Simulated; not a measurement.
This script for a convergence test of the k-point mesh of KBa3, space group Fm-3m with the Python package of the program (0.2.0) holds a mistake.

Script `kconv_kba3.py`:
```python
"""Convergence of KBa3 with the k-point mesh."""

import dft as az
from tabulate import tabulate

crystal = (
    az.Lattice.fcc(10.260332)
    .space_group(225)
    .atom("K", (0.0, 0.0, 0.0))
    .atom("Ba", (0.25, 0.75, 0.75))
    .atom("Ba", (0.5, 0.0, 0.0))
    .primitive()
)

calc = (
    crystal.calculation()
    .occupations(az.OccupationsMethod.COLD, width=0.05)
    .basis(19 * az.Ha)
    .functional("PBEsol")  # level of theory
    .charge(-1)
    .scf(max_iterations=55)  # control of the self-consistency loop
)

rows = []
for value in [(2, 2, 2), (3, 3, 3), (4, 4, 4), (5, 5, 5)]:
    report = calc.kpoints(mesh=value).run(threads=1, pin="off").report
    rows.append((value, report["free_energy_ev"] / len(report["lattice"]["sites"]), report["n_iterations"], report["n_kpoints"]))

print(tabulate(rows, headers=["mesh", "F/atom (eV)", "iterations", "k-points"], floatfmt=".4f", tablefmt="github"))

# differences from the last row
for row in rows[:-1]:
    shift = 1000 * (row[1] - rows[-1][1])
    print(f"{row[0]}: {shift:+.2f} meV/atom" + ("  (within 2 meV)" if abs(shift) < 2 else ""))
```

`python kconv_kba3.py` gives:
```text
| mesh      |   F/atom (eV) |   iterations |   k-points |
|-----------|---------------|--------------|------------|
| (2, 2, 2) |    -4774.7101 |            8 |          3 |
| (3, 3, 3) |    -4774.7393 |            8 |          4 |
| (4, 4, 4) |    -4774.7300 |            8 |          8 |
| (5, 5, 5) |    -4774.7263 |            8 |         10 |
(2, 2, 2): +16.16 meV/atom
(3, 3, 3): -12.96 meV/atom
(4, 4, 4): -3.69 meV/atom
```

No error stopped it. What is wrong with the input all the same?

The fault: the net charge is wrong for this system. The correction:

```diff
--- before
+++ after
@@ -19,3 +19,2 @@
     .functional("PBEsol")  # level of theory
-    .charge(-1)
     .scf(max_iterations=55)  # control of the self-consistency loop
```

After the fix:

Running `python kconv_kba3.py` prints:
```text
| mesh      |   F/atom (eV) |   iterations |   k-points |
|-----------|---------------|--------------|------------|
| (2, 2, 2) |    -4775.8503 |            7 |          3 |
| (3, 3, 3) |    -4775.8463 |            7 |          4 |
| (4, 4, 4) |    -4775.8254 |            7 |          8 |
| (5, 5, 5) |    -4775.8222 |            7 |         10 |
(2, 2, 2): -28.05 meV/atom
(3, 3, 3): -24.05 meV/atom
(4, 4, 4): -3.16 meV/atom
```

The structure comes from a database of computed cells and needn't be a stable or known phase. Shifts are counted from the finest mesh, which is itself no proven limit. Run time: 14 s on 1 thread of Arm Neoverse V1, on a shared host, peak memory 0.55 GiB.

(Lines on the test bed's own set-up are left out of the output.)
